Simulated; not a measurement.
# BiSe: a line through a two-coordinate scan

Program: an electronic-structure code. Level of theory: DFT PBE, scalar-relativistic, plane waves, PAW. These are calculated values, not measurements.

## Step 1: Starting point

It takes space group Fm-3m (No. 225, cubic). The conventional cell has a = 6.160 Å, b = 6.160 Å, c = 6.160 Å, α = 90.00°, β = 90.00°, γ = 90.00°. Around Bi (site symmetry m-3m) lie 6 Se at 3.08 Å. Around Se (site symmetry m-3m) lie 6 Bi at 3.08 Å.

Coordinates:

```cif
data_structure
_symmetry_space_group_name_H-M 'P 1'
_symmetry_Int_Tables_number 1
_cell_length_a 4.3559
_cell_length_b 4.3559
_cell_length_c 4.3559
_cell_angle_alpha 60.000
_cell_angle_beta 60.000
_cell_angle_gamma 60.000
_cell_volume 58.44
loop_
_atom_site_label
_atom_site_type_symbol
_atom_site_fract_x
_atom_site_fract_y
_atom_site_fract_z
_atom_site_occupancy
Bi1 Bi 0.00000 0.00000 0.00000 1
Se1 Se 0.50000 0.50000 0.50000 1
```

It goes back to a database entry, which need not be the stable form.

It is the result of an earlier relaxation at this level (volume 29.22 Å³/atom; gap on the mesh: none (metal)).

## Step 2: The scan

The energy is mapped over volume and the cell's shape.

The axes are (1) volume per atom: 5 values from 24.55 to 33.90 Å³; (2) c/a of the conventional cell: 5 values from 0.834 to 1.200.

Nothing else is relaxed (symmetry fixes all fractional coordinates). Energies count from the relaxed crystal. Points are written as (first, second).

## Step 3: Point (24.55 Å³, 1.095)

input.yaml

```yaml
crystal:
  lattice:
    - [0.0, 2.8193131451, 3.0879936878]
    - [2.8193131451, 0.0, 3.0879936878]
    - [2.8193131451, 2.8193131451, 0.0]
  atoms:
    - { symbol: Bi, position: [0.0, 0.0, 0.0] }
    - { symbol: Se, position: [0.5, 0.5, 0.5] }
basis:
  ecutwfc: 420
kpoints:
  mp_grid: { grid: [14, 14, 14] }
hamiltonian:
  xc: pbe
scf:
  occupations: { method: gaussian, width: 0.15 }
output:
  forces: true
  stress: true
  eigenvalues: true
  write_density: true
  write_potential: true
  elf: true
  volumetric_format: npy
```

Command:

```sh
$ dft run input.yaml --threads 1 --pin off --max-ram 2048MiB --backend cpu --events-out ev --progress --plain --runs-dir out
```

What time and memory should one allow on 1 thread of Arm Neoverse N1, shared host?

About 33 s, with a peak of 0.49 GiB.
